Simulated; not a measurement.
# P vacancy in BP, part 2 of 4

Aim: make a P vacancy in a supercell of 16 atoms of BP, relax it, in the charges +2, +1, 0, and find its formation energy, moment and surroundings.

DFT PBE, scalar-relativistic, plane waves, PAW.

## (5) Charge 0 again, with another moment

From the relaxed positions the run starts again with a total moment of 3 μB; the lower of the two states is kept.

Contents of input.yaml:

```yaml
crystal:
  lattice:
    - [0.0, 0.0, -5.3056159633]
    - [3.1997435156, -5.5421183401, 0.0]
    - [-6.3994870311, -1.0e-10, 0.0]
  atoms:
    - { symbol: B, position: [0.6051181558, 0.3333333333, 0.1666666667], spin: 0.75 }
    - { symbol: B, position: [0.5029869605, 0.8320680267, 0.1641360534] }
    - { symbol: B, position: [0.5029869605, 0.3358639466, 0.6679319733] }
    - { symbol: B, position: [0.5029869605, 0.8320680267, 0.6679319733] }
    - { symbol: B, position: [0.9750042684, 0.1054680572, 0.3945319428], spin: 0.75 }
    - { symbol: B, position: [0.9750042684, 0.7890638856, 0.3945319428], spin: 0.75 }
    - { symbol: B, position: [0.9750042684, 0.1054680572, 0.7109361144], spin: 0.75 }
    - { symbol: B, position: [0.9837288872, 0.6666666667, 0.8333333333] }
    - { symbol: P, position: [0.1276719401, 0.8270535914, 0.1541071827] }
    - { symbol: P, position: [0.1276719401, 0.3458928173, 0.6729464086] }
    - { symbol: P, position: [0.1276719401, 0.8270535914, 0.6729464086] }
    - { symbol: P, position: [0.6198464834, 0.167162677, 0.332837323] }
    - { symbol: P, position: [0.6198464834, 0.665674646, 0.332837323] }
    - { symbol: P, position: [0.6198464834, 0.167162677, 0.834325354] }
    - { symbol: P, position: [0.6092448846, 0.6666666667, 0.8333333333] }
  host:
    lattice:
      - [3.1997435155, 0.0, 0.0]
      - [-1.5998717578, 2.77105917, 0.0]
      - [0.0, 0.0, 5.3056159633]
    atoms:
      - { symbol: B, position: [0.6666666667, 0.3333333333, 0.500379115] }
      - { symbol: B, position: [0.3333333333, 0.6666666667, 0.000379115] }
      - { symbol: P, position: [0.6666666667, 0.3333333333, 0.874620885] }
      - { symbol: P, position: [0.3333333333, 0.6666666667, 0.374620885] }
basis:
  ecutwfc: 420
  xc_grid: 2
kpoints:
  mp_grid: { grid: [1, 1, 1], shift: [0.0, 0.0, 0.0] }
hamiltonian:
  xc: pbe
scf:
  occupations: { method: gaussian, width: 0.01 }
output:
  forces: true
  stress: false
  eigenvalues: true
  populations: true
  charged_corrections:
    defect_position: [0.12537912, 0.33333333, 0.16666667]
    epsilon: [[9.0331, 0.0, 0.0], [0.0, 9.0331, 0.0], [0.0, 0.0, 9.5572]]
magnetization:
  spin_polarized: true
relax:
  adjacent_minimum: "off"
  f_tol: 0.025
  max_steps: 45
```

Launch:

```console
$ dft run input.yaml --threads 4 --pin off --max-ram 8192MiB --backend cpu --events-out ev --progress --plain --runs-dir out
```

The program printed:

```text
Warning: RAYON_NUM_THREADS=4 ignored (pool sized by the plan → 4); use --threads N
Engine: dft, x86_64-unknown-linux-gnu
Pseudopotentials: kind: paw
Pseudopotential: B, paw, valence charge 3, recommended cutoff 420 eV (normal), B.paw
Pseudopotential: P, paw, valence charge 5, recommended cutoff 420 eV (normal), P.paw
Functional definition: PBE
  parameter kappa = 0.804
  parameter beta = 0.06672455060314922
  exchange = pbe_x(kappa = kappa, mu = beta*pi^2/3)
  correlation = pbe_c(beta = beta)
Crystal: 15 atoms, lattice volume = 188.173 Å³
Basis set: ecut = 420 eV, 3689 PW (Γ), exchange–correlation on 72×90×90 points (8 copies of the dense FFT grid, shifted against one another)
Bands: 46, of which v1, the nominal top of the filled ones, is band 30 counted from 1 (29 counted from 0)
Symmetry: 6 space group operations
Space group: P3m1 (ITA 156), of the structure as read, at distance tolerance 5.7e-5 Å
Magnetic group: BNS 156.49 (UNI 1279), of the structure as read, at distance tolerance 5.7e-5 Å
k-points: 1
Non-local potential: B, projectors of the file, l = 0: 2, l = 1: 2, l = 2: 1
Non-local potential: P, projectors of the file, l = 0: 2, l = 1: 2, l = 2: 2
PAW form: soft (Blöchl's): semilocal exchange-correlation on the pseudo side does not see the compensation charge
PAW one-centre angular grid: B, 110 points (default); XC on 64 Gauss nodes
PAW one-centre angular grid: P, 110 points (default); XC on 64 Gauss nodes
Initial density: superposition of atomic densities (chi_scale 0.1, normalization cell)
Starting moments: Σ|m| = 3 μB on 4 of 15 sites
Initial wavefunctions: pseudopotential atomic-orbital guess
Functional: x = pbe(κ = 0.804, μ = 0.2195149727645171), c = pbe(β = 0.06672455060314922)
SCF iter   1: F=—  HF=-6540.330806 eV  |F-HF|=—  |Δ(HF+E_count)|=         —  Δρ=5.21e-2 (↑4.52e-2 ↓5.21e-2)  dr2=1.92e1  dr2_m=2.44e-1  M=1.000 μB ∫|m|=1.318 μB  β_m=0.30  ethr=3.10e-3  ⟨swp⟩=8.0  Hψ=501  notcnv=0  defer=4
preconditioner: auto → Resta (q_TF=auto, 2.249 Å⁻¹)  ε∞=4.7  [insulator: Δε(μ)=0.504 eV  Ē_g=10.802 eV  σ=0.010 eV  W_gap=1.00  n_scr=26 (ndim 8)  ℏωp=20.8 eV  f_vac=0.004  D(μ)=0.00/eV (n_scr^D=0)  ε∞_Penn≈4.7]
spin=Collinear: Resta preconditioning applied to the charge; magnetization (m = ρ↑ − ρ↓) channel mixes plain (no charge-response kernel on spin).
SCF iter   2: F=—  HF=-6536.766963 eV  |F-HF|=—  |Δ(HF+E_count)|=    3.56e0  Δρ=3.49e-2 (↑3.02e-2 ↓3.49e-2)  dr2=8.04e0  dr2_m=1.26e-1  M=1.000 μB ∫|m|=1.265 μB  β_m=0.30  ethr=3.10e-3  ⟨swp⟩=2.5  Hψ=169  notcnv=0  defer=20
SCF iter   3: F=—  HF=-6534.397521 eV  |F-HF|=—  |Δ(HF+E_count)|=    2.37e0  Δρ=1.10e-2 (↑1.10e-2 ↓1.10e-2)  dr2=6.63e-1  dr2_m=6.92e-2  M=1.000 μB ∫|m|=1.246 μB  β_m=0.30  ethr=3.10e-3  ⟨swp⟩=3.5  Hψ=159  notcnv=0  defer=20
SCF iter   4: F=—  HF=-6534.292257 eV  |F-HF|=—  |Δ(HF+E_count)|=   1.05e-1  Δρ=5.30e-3 (↑5.10e-3 ↓5.30e-3)  dr2=3.53e-2  dr2_m=3.95e-2  M=1.000 μB ∫|m|=1.216 μB  β_m=0.30  ethr=1.12e-3  ⟨swp⟩=3.0  Hψ=178  notcnv=0  defer=23
SCF iter   5: F=—  HF=-6534.328926 eV  |F-HF|=—  |Δ(HF+E_count)|=   3.67e-2  Δρ=3.99e-3 (↑3.79e-3 ↓3.99e-3)  dr2=1.37e-2  dr2_m=2.24e-2  M=1.000 μB ∫|m|=1.200 μB  β_m=0.30  ethr=5.98e-5  ⟨swp⟩=3.5  Hψ=132  notcnv=0  defer=23
SCF iter   6: F=—  HF=-6534.356024 eV  |F-HF|=—  |Δ(HF+E_count)|=   2.71e-2  Δρ=2.79e-3 (↑2.74e-3 ↓2.79e-3)  dr2=1.92e-3  dr2_m=1.28e-2  M=1.000 μB ∫|m|=1.187 μB  β_m=0.30  ethr=2.33e-5  ⟨swp⟩=3.0  Hψ=131  notcnv=0  defer=23
SCF iter   7: F=—  HF=-6534.367337 eV  |F-HF|=—  |Δ(HF+E_count)|=   1.13e-2  Δρ=2.08e-3 (↑2.07e-3 ↓2.08e-3)  dr2=3.23e-4  dr2_m=7.37e-3  M=1.000 μB ∫|m|=1.177 μB  β_m=0.30  ethr=3.26e-6  ⟨swp⟩=2.5  Hψ=161  notcnv=0  defer=23
Mixer restart at iter 7: flushing history
spin-set hold released at iteration 7 (site moments contracting): the magnetisation degrees of freedom join the quasi-Newton model from the next iteration; the mixer history was flushed
SCF iter   8: F=—  HF=-6534.372775 eV  |F-HF|=—  |Δ(HF+E_count)|=   5.44e-3  Δρ=1.59e-3 (↑1.58e-3 ↓1.59e-3)  dr2=2.01e-4  dr2_m=4.30e-3  M=1.000 μB ∫|m|=1.171 μB  β_m=0.65  ethr=5.47e-7  ⟨swp⟩=2.0  Hψ=135  notcnv=0  defer=23
SCF iter   9: F=—  HF=-6534.380756 eV  |F-HF|=—  |Δ(HF+E_count)|=   7.98e-3  Δρ=1.66e-4 (↑1.66e-4 ↓1.49e-4)  dr2=1.77e-5  dr2_m=3.98e-5  M=1.000 μB ∫|m|=1.151 μB  β_m=0.82  ethr=3.40e-7  ⟨swp⟩=3.0  Hψ=206  notcnv=0  defer=23
SCF iter  10: F=—  HF=-6534.380867 eV  |F-HF|=—  |Δ(HF+E_count)|=   1.11e-4  Δρ=5.99e-5 (↑3.78e-5 ↓5.99e-5)  dr2=1.14e-5  dr2_m=3.35e-6  M=1.000 μB ∫|m|=1.148 μB  β_m=0.88  ethr=2.65e-8  ⟨swp⟩=15.0  Hψ=639  notcnv=0
SCF iter  11: F=—  HF=-6534.380878 eV  |F-HF|=—  |Δ(HF+E_count)|=   1.15e-5  Δρ=1.18e-5 (↑1.18e-5 ↓9.82e-6)  dr2=8.32e-7  dr2_m=1.22e-7  M=1.000 μB ∫|m|=1.146 μB  β_m=0.90  ethr=1.94e-8  ⟨swp⟩=7.5  Hψ=402  notcnv=0
SCF iter  12: F=-6534.380879 eV  HF=-6534.380879 eV  |F-HF|=8.37e-8  |Δ(HF+E_count)|=   8.81e-7  Δρ=4.53e-6 (↑3.04e-6 ↓4.53e-6)  dr2=1.36e-7  dr2_m=1.30e-8  M=1.000 μB ∫|m|=1.146 μB  ethr=1.41e-9  ⟨swp⟩=5.0  Hψ=307  notcnv=0
SCF 1 converged in 12 iterations: F = -6534.380879 eV  dr2 = 1.36e-7
relax step   1: F+E_penalty+E_count = -6534.38087946 eV  Δ(F+E_penalty+E_count) = +0.000e0 eV  max|allowed force component| = 2.332e-2 eV/Å  Δτ_max = 0.0000 Å  (12 SCF iters, dr2 threshold 1.56e-5 eV, accepted)
Initial density: handed on by an earlier stage of this run
Starting moments: Σ|m| = 3 μB on 4 of 15 sites; this step starts from the density that it was given
Initial wavefunctions: those handed on with the density
iter 1 solved again at ethr=2.32e-10 eV; its pass at ethr=3.10e-3 eV (dr2=1.37e-7 eV) is discarded
SCF iter   1: F=—  HF=-6534.380879 eV  |F-HF|=—  |Δ(HF+E_count)|=         —  Δρ=4.54e-6 (↑3.05e-6 ↓4.54e-6)  dr2=1.37e-7  dr2_m=1.30e-8  M=1.000 μB ∫|m|=1.146 μB  β_m=0.30  ethr=2.32e-10  ⟨swp⟩=1.0  Hψ=232  notcnv=0
preconditioner: auto → Resta (q_TF=auto, 2.249 Å⁻¹)  ε∞=4.9  [insulator: Δε(μ)=0.416 eV  Ē_g=10.525 eV  σ=0.010 eV  W_gap=1.00  n_scr=26 (ndim 8)  ℏωp=20.8 eV  f_vac=0.020  D(μ)=0.00/eV (n_scr^D=0)  ε∞_Penn≈4.9]
spin=Collinear: Resta preconditioning applied to the charge; magnetization (m = ρ↑ − ρ↓) channel mixes plain (no charge-response kernel on spin).
iter 2 did not close the SCF: its close was put off for a magnetic moment that had not settled (scf_convergence_deferred on its scf_iter line)
SCF iter   2: F=-6534.380880 eV  HF=-6534.380879 eV  |F-HF|=8.92e-8  |Δ(HF+E_count)|=   4.44e-8  Δρ=3.23e-6 (↑2.44e-6 ↓3.23e-6)  dr2=5.99e-8  dr2_m=7.90e-9  M=1.000 μB ∫|m|=1.146 μB  β_m=0.61  ethr=1.69e-10  ⟨swp⟩=3.0  Hψ=252  notcnv=0
iter 3 did not close the SCF: its close was put off for a magnetic moment that had not settled (scf_convergence_deferred on its scf_iter line)
SCF iter   3: F=-6534.380880 eV  HF=-6534.380880 eV  |F-HF|=2.16e-8  |Δ(HF+E_count)|=   9.92e-8  Δρ=1.25e-6 (↑1.00e-6 ↓1.25e-6)  dr2=1.07e-8  dr2_m=1.07e-9  M=1.000 μB ∫|m|=1.146 μB  β_m=0.80  ethr=1.02e-10  ⟨swp⟩=4.0  Hψ=307  notcnv=0
SCF iter   4: F=-6534.380880 eV  HF=-6534.380880 eV  |F-HF|=3.64e-12  |Δ(HF+E_count)|=   2.73e-8  Δρ=2.29e-7 (↑2.29e-7 ↓1.78e-7)  dr2=2.96e-10  dr2_m=5.02e-11  M=1.000 μB ∫|m|=1.146 μB  ethr=1.81e-11  ⟨swp⟩=3.0  Hψ=289  notcnv=0
SCF 2 converged in 4 iterations: F = -6534.380880 eV  dr2 = 2.96e-10
relax step   2: F+E_penalty+E_count = -6534.38087955 eV  Δ(F+E_penalty+E_count) = -8.751e-8 eV  max|allowed force component| = 2.329e-2 eV/Å  Δτ_max = 0.0000 Å  (4 SCF iters, accepted)
SCF converged after 4 iterations
Magnetization: 1.0000 μB (30.0000 up, 29.0000 down)
Absolute magnetization: 1.1492 μB (∫|ρ↑−ρ↓|, with the PAW one-centre terms)
Spin contamination: 0.0039 ħ² per cell (⟨S²⟩ above its minimum at these occupations)
Per-site moments (μB) at R_I (Å): [(0.10990387088140856, 0.7604568558794774), (0.03026641681890113, 0.7912040108785123), (0.03026641681890116, 0.7912040108785122), (0.03026641681890109, 0.7912040108785122), (0.040624349280335384, 0.7669093095341559), (0.04062434928033536, 0.7669093095341557), (0.04062434928033536, 0.7669093095341556), (0.07256357589784868, 0.7981317426459732), (0.005404377840859833, 0.766909309534156), (0.005404377840859815, 0.7669093095341559), (0.005404377840859812, 0.7669093095341556), (-0.0025591915754601285, 0.7604568558794776), (-0.002559191575460132, 0.7604568558794774), (-0.002559191575460134, 0.7604568558794775), (0.0158825049253996, 0.7912040108785122)]
Free energy (F): -6534.380880 eV
Harris-Foulkes:  -6534.380880 eV  (|F-HF|=3.64e-12)
Internal energy: -6534.380880 eV  (E = F + TS)
E sigma→0 (E₀):  -6534.380880 eV
Fermi energy:    8.064366 eV
--- Per-component energies (eV) ---
  E_band       = 88.716166
  E_kinetic    = 918.025823
  E_local      = -891.377717  (includes V_loc(G=0)·N_el)
  E_nonlocal   = 324.170586
  E_hartree    = 277.669420
  E_xc         = -697.245694
  E_vxc        = -742.938878  (∫ρ·V_xc dr)
  E_paw        = -4614.765998  (= ΣΔE_a)
  E_vpaw       = -74.502280  (= ΣTr[D̂ρ^β])
  E_aug_tail   = -0.000002  (compensation charges beyond the density's cutoff)
  E_ewald      = -1850.857297
  E_smearing   = -0.000000  (= −TS)
  E_closure    = 0.000000  (closes the sum)
  Σ components = -6534.380880   (vs F -6534.380880, Δ=0.00e0)
--- Forces (eV/Å), atoms counted from 1 ---
  atom   1  B     -0.00000000    -0.00000000     0.00180173
  atom   2  B      0.00720930     0.00416229    -0.00067034
  atom   3  B      0.00000000    -0.00832459    -0.00067034
  atom   4  B     -0.00720930     0.00416229    -0.00067034
  atom   5  B      0.00011430    -0.00006599     0.00908687
  atom   6  B     -0.00000000     0.00013198     0.00908687
  atom   7  B     -0.00011430    -0.00006599     0.00908687
  atom   8  B      0.00000000     0.00000000    -0.02329215
  atom   9  P     -0.00639129    -0.00369001    -0.00226918
  atom  10  P     -0.00000000     0.00738002    -0.00226918
  atom  11  P      0.00639129    -0.00369001    -0.00226918
  atom  12  P      0.00044756    -0.00025840    -0.00646726
  atom  13  P     -0.00000000     0.00051680    -0.00646726
  atom  14  P     -0.00044756    -0.00025840    -0.00646726
  atom  15  P     -0.00000000    -0.00000000     0.02246123
  max |Σ_I F_I| component: 1.11e-5 eV/Å
--- Band table (eV) ---
  k-point 0 ↑: bands = ["-7.6480", "-4.8525", "-4.6337", "-4.6337", "-4.3517", "-2.9436", "-2.9436", "-1.7645", "-1.0701", "-0.3387", "-0.3387", "-0.1621", "1.5936", "1.5936", "2.2608", "2.2608", "2.3873", "3.8118", "3.8118", "4.3410", "4.7016", "4.8469", "4.8469", "5.1688", "5.1688", "6.9928", "6.9928", "7.0781", "7.1263", "7.8564", "9.7077", "9.7077", "10.2947", "11.2279", "11.2279", "11.3879", "12.0158", "12.2800", "12.2800", "12.8334", "12.9800", "12.9800", "12.9815", "13.7093", "13.7093", "14.3328"]
  k-point 0 ↓: bands = ["-7.5754", "-4.7736", "-4.5905", "-4.5905", "-4.2623", "-2.9114", "-2.9114", "-1.6179", "-0.9646", "-0.2858", "-0.2858", "-0.0002", "1.6836", "1.6836", "2.3032", "2.3032", "2.5384", "3.8551", "3.8551", "4.3652", "4.8432", "4.9382", "4.9382", "5.2236", "5.2236", "7.0387", "7.0387", "7.0871", "7.4076", "8.2724", "9.7599", "9.7599", "10.4083", "11.3028", "11.3028", "11.5312", "12.1508", "12.3715", "12.3715", "13.0056", "13.0112", "13.0112", "13.0308", "13.8122", "13.8122", "14.3827"]
--- Relaxed structure (2 steps of the walk, 2 accepted, 0 SCFs on fresh bases) ---
  F+E_penalty+E_count = -6534.38087955 eV   max|allowed force component| = 2.329e-2 eV/Å
  atoms:
    - { symbol: B, position: [0.6051181558, 0.33333333333333337, 0.16666666666666669] }
    - { symbol: B, position: [0.5029869605, 0.8320680267000001, 0.1641360534000001] }
    - { symbol: B, position: [0.5029869605, 0.33586394659999996, 0.6679319732999999] }
    - { symbol: B, position: [0.5029869605, 0.8320680266999999, 0.6679319733] }
    - { symbol: B, position: [0.9750042684, 0.1054680572, 0.3945319428] }
    - { symbol: B, position: [0.9750042684, 0.7890638856, 0.39453194280000004] }
    - { symbol: B, position: [0.9750042684, 0.10546805719999999, 0.7109361144] }
    - { symbol: B, position: [0.9837288872, 0.6666666666666666, 0.8333333333333334] }
    - { symbol: P, position: [0.1276719401, 0.8270535913666668, 0.1541071827333334] }
    - { symbol: P, position: [0.1276719401, 0.34589281726666665, 0.6729464086333333] }
    - { symbol: P, position: [0.1276719401, 0.8270535913666667, 0.6729464086333333] }
    - { symbol: P, position: [0.6198464834000001, 0.16716267699999995, 0.332837323] }
    - { symbol: P, position: [0.6198464834000001, 0.665674646, 0.3328373230000001] }
    - { symbol: P, position: [0.6198464834000001, 0.16716267699999998, 0.834325354] }
    - { symbol: P, position: [0.6092448846000001, 0.6666666666666666, 0.8333333333333334] }
--- Löwdin populations: 15 sites ---
  site symbol       q [e]    m [muB]
     0      B      3.7184     0.3699
     1      B      3.6911     0.0636
     2      B      3.6911     0.0636
     3      B      3.6911     0.0636
     4      B      3.4961     0.1008
     5      B      3.4961     0.1008
     6      B      3.4961     0.1008
     7      B      3.7721     0.1229
     8      P      4.1875    -0.0028
     9      P      4.1875    -0.0028
    10      P      4.1875    -0.0028
    11      P      4.1999    -0.0219
    12      P      4.1999    -0.0219
    13      P      4.1999    -0.0219
    14      P      4.1066     0.0200
  spilling = 0.011507 (of n_electrons = 59.000000)
```

Wall time 3.6 s (4 threads of AMD EPYC 7R43 (Zen 3), shared host); peak memory 0.41 GiB.

The steps of the relaxation:

| step | energy from step 1 (eV/cell) | largest force component (eV/Å) |
| --- | --- | --- |
| 1 | 0.0000 | 0.0233 |
| 2 | 0.0000 | 0.0233 |

Step 1 is the start. Step 2 solves the same geometry again.

Total moment 1.00 μB. The largest moments inside atomic spheres (μB): B1 (0.11), B8 (0.07).

Both starts end within 3 meV of each other, with 1.00 and 1.00 μB.

## (6) Charge state +1


Edit input.yaml of step 5 so:

```diff
@@ -6,3 +6,3 @@
   atoms:
-    - { symbol: B, position: [0.6051181558, 0.3333333333, 0.1666666667], spin: 0.75 }
+    - { symbol: B, position: [0.6051181558, 0.3333333333, 0.1666666667] }
     - { symbol: B, position: [0.5029869605, 0.8320680267, 0.1641360534] }
@@ -10,5 +10,5 @@
     - { symbol: B, position: [0.5029869605, 0.8320680267, 0.6679319733] }
-    - { symbol: B, position: [0.9750042684, 0.1054680572, 0.3945319428], spin: 0.75 }
-    - { symbol: B, position: [0.9750042684, 0.7890638856, 0.3945319428], spin: 0.75 }
-    - { symbol: B, position: [0.9750042684, 0.1054680572, 0.7109361144], spin: 0.75 }
+    - { symbol: B, position: [0.9750042684, 0.1054680572, 0.3945319428] }
+    - { symbol: B, position: [0.9750042684, 0.7890638856, 0.3945319428] }
+    - { symbol: B, position: [0.9750042684, 0.1054680572, 0.7109361144] }
     - { symbol: B, position: [0.9837288872, 0.6666666667, 0.8333333333] }
@@ -31,2 +31,3 @@
       - { symbol: P, position: [0.3333333333, 0.6666666667, 0.374620885] }
+total_charge: 1
 basis:
@@ -44,3 +45,2 @@
   eigenvalues: true
-  populations: true
   charged_corrections:
@@ -48,4 +48,2 @@
     epsilon: [[9.0331, 0.0, 0.0], [0.0, 9.0331, 0.0], [0.0, 0.0, 9.5572]]
-magnetization:
-  spin_polarized: true
 relax:
```

Launch:

```console
$ dft run input.yaml --threads 4 --pin off --max-ram 8192MiB --backend cpu --events-out ev --progress --plain --runs-dir out
```

The program printed, cut to the lines that bear on the results:

```text
Warning: RAYON_NUM_THREADS=4 ignored (pool sized by the plan → 4); use --threads N
[...]
[... 4 set-up lines as earlier in the session ...]
[...]
Crystal: 15 atoms, lattice volume = 188.173 Å³
[...]
relax step   5: F+E_penalty+E_count = -6543.09362110 eV  Δ(F+E_penalty+E_count) = -2.264e-1 eV  max|allowed force component| = 5.200e-1 eV/Å  Δτ_max = 0.1962 Å  (6 SCF iters, dr2 threshold 9.53e-5 eV, accepted)
[...]
relax step   6: F+E_penalty+E_count = -6543.25932093 eV  Δ(F+E_penalty+E_count) = -1.657e-1 eV  max|allowed force component| = 4.076e-1 eV/Å  Δτ_max = 0.1949 Å  (5 SCF iters, dr2 threshold 1.00e-4 eV, accepted)
```

## (7) The log goes on: P vacancy (site b), charge +1, atoms relaxed at the host's cell

Output, continued, cut to the lines that bear on the results:

```text
SCF iter   1: F=—  HF=-6543.267319 eV  |F-HF|=—  |Δ(HF+E_count)|=         —  Δρ=8.93e-3  dr2=2.06e-1  ethr=2.96e-3  ⟨swp⟩=5.0  Hψ=122  notcnv=0  defer=9
[...]
relax step   7: F+E_penalty+E_count = -6543.21837267 eV  Δ(F+E_penalty+E_count) = +4.095e-2 eV  max|allowed force component| = 6.437e-1 eV/Å  Δτ_max = 0.1280 Å  (5 SCF iters, dr2 threshold 1.00e-4 eV, rejected (line search))
[...]
    - { symbol: P, position: [0.12179246585192663, 0.8316422358503597, 0.6683577641496405] }
    - { symbol: P, position: [0.604081374842209, 0.17190022918798759, 0.32809977081201247] }
    - { symbol: P, position: [0.604081374842209, 0.6561995416240248, 0.3280997708120124] }
    - { symbol: P, position: [0.604081374842209, 0.17190022918798764, 0.8438004583759753] }
    - { symbol: P, position: [0.6029028048650942, 0.6666666666666666, 0.8333333333333334] }
```

It took 6.8 s on 4 threads of AMD EPYC 7R43 (Zen 3), shared host; peak memory 0.39 GiB.

Step by step:

| step | energy from step 1 (eV/cell) | largest force component (eV/Å) |
| --- | --- | --- |
| 1 | 0.0000 | 1.1456 |
| 2 | -0.1539 | 0.6766 |
| 3 | -0.3032 | 0.3948 |
| 4 | -0.5733 | 0.5292 |
| 5 | -0.7996 | 0.5200 |
| 6 | -0.9653 | 0.4076 |
| 7x | -0.9244 | 0.6437 |
| 8 | -0.9973 | 0.0768 |
| 9 | -0.9983 | 0.0346 |
| 10 | -0.9987 | 0.0051 |

Step 1 is the start. 1 step was tried and not accepted (marked x).

The largest move, 0.60 Å, is shared by several atoms, B7 among them.

(Part 2 of 4 ends here.)
